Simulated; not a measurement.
Geometry optimisation, DFT PBE-D3(BJ), scalar-relativistic, plane waves, PAW.

The input (input.yaml):

```yaml
accuracy: low
crystal:
  lattice:
    - [5.721908, 0.0, 0.0]
    - [-2.860954, 8.158104, 0.0]
    - [0.0, 0.0, 16.953953]
  atoms:
    - { symbol: Gd, position: [0.4337852, 0.3675704, 0.0828461], spin: 7.0 }
    - { symbol: Gd, position: [0.6277061, 0.7554121, 0.1931521], spin: 7.0 }
    - { symbol: Ti, position: [0.0, 0.0, 0.0589833] }
    - { symbol: Ti, position: [0.5, 0.0, 0.0589833] }
    - { symbol: Si, position: [0.1737495, 0.847499, 0.1765588] }
    - { symbol: Si, position: [0.8877418, 0.2754835, 0.0994394] }
    - { symbol: Gd, position: [0.9952764, 0.4905529, 0.2408777], spin: 7.0 }
    - { symbol: Gd, position: [0.1891973, 0.8783946, 0.3511838], spin: 7.0 }
    - { symbol: Ti, position: [0.5614912, 0.1229825, 0.2170149] }
    - { symbol: Ti, position: [0.0614912, 0.1229825, 0.2170149] }
    - { symbol: Si, position: [0.7352407, 0.9704815, 0.3345905] }
    - { symbol: Si, position: [0.449233, 0.398466, 0.257471] }
    - { symbol: Cu, position: [0.2134446, 0.8853764, 0.5487778] }
magnetization:
  spin_polarized: true
basis:
  ecutwfc: 420.0
kpoints:
  mp_grid: { grid: [2, 2, 1] }
hamiltonian:
  xc: pbe
  dispersion: d3bj
scf:
  occupations: { method: fermi_dirac, width: 0.15 }
  lower_state_search: "off"
relax:
  f_tol: 0.08
  max_steps: 25
  adjacent_minimum: "off"
  constraints: [{ sites: [0, 2, 3] }]
```

Run as:

```bash
$ dft run input.yaml --threads 4 --pin off --max-ram 10240MiB --backend cpu --events-out ev --progress --plain --runs-dir out
```

Where does it end, and by what steps?

The run ended unconverged. Limits of this set-up: coarse k mesh, thin slab, slab without dipole correction, low accuracy level. After 24 steps the energy has fallen by 3.005 eV; Cu13 moved furthest, 3.91 Å. Joined: Gd2–Cu13 (6.71 → 2.87 Å), Si5–Cu13 (6.32 → 2.84 Å), Gd7–Si11 (4.53 → 3.45 Å), Gd7–Cu13 (6.14 → 2.87 Å), Gd8–Si12 (4.53 → 3.06 Å).

```tsv
step	energy less start (eV)	largest force component (eV/Å)	accepted
0	0.0000	1.299	yes
1	-0.5282	0.725	yes
2	-0.8623	0.733	yes
3	-1.0843	0.477	yes
4	-1.2650	0.414	yes
5	-1.3768	0.279	yes
6	-1.4790	0.241	yes
7	-1.5567	0.176	yes
8	-1.6194	0.178	yes
9	-1.6700	0.174	yes
10	-1.7277	0.225	yes
11	-1.7957	0.337	yes
12	-1.8792	0.372	yes
13	-1.9741	0.426	yes
14	-2.0824	0.485	yes
15	-2.2029	0.536	yes
16	-2.3316	0.567	yes
17	-2.4614	0.567	yes
18	-2.5839	0.516	yes
19	-2.6916	0.420	yes
20	-2.7832	0.338	yes
21	-2.8572	0.235	yes
22	-2.9116	0.171	yes
23	-2.9550	0.102	yes
24	-3.0053	0.203	yes
```

```xyz
13
Lattice="5.7219 0.0000 0.0000 -2.8610 8.1581 0.0000 0.0000 0.0000 16.9540" Properties=species:S:1:pos:R:3
Gd 1.430 2.999 1.405
Gd 1.447 6.304 3.824
Ti 0.000 0.000 1.000
Ti 2.861 0.000 1.000
Si -1.428 6.979 3.076
Si 4.288 2.148 1.396
Gd 4.269 3.822 3.899
Gd -1.455 8.731 5.941
Ti 2.833 1.046 3.326
Ti -0.004 1.047 3.331
Si 1.405 8.852 5.359
Si 1.409 3.089 4.207
Cu -0.745 5.987 5.643
```

The run took 4.4 min on 4 threads of Intel(R) Xeon(R) Platinum 8488C (Sapphire Rapids), on a shared host, peak memory 2.2 GiB.
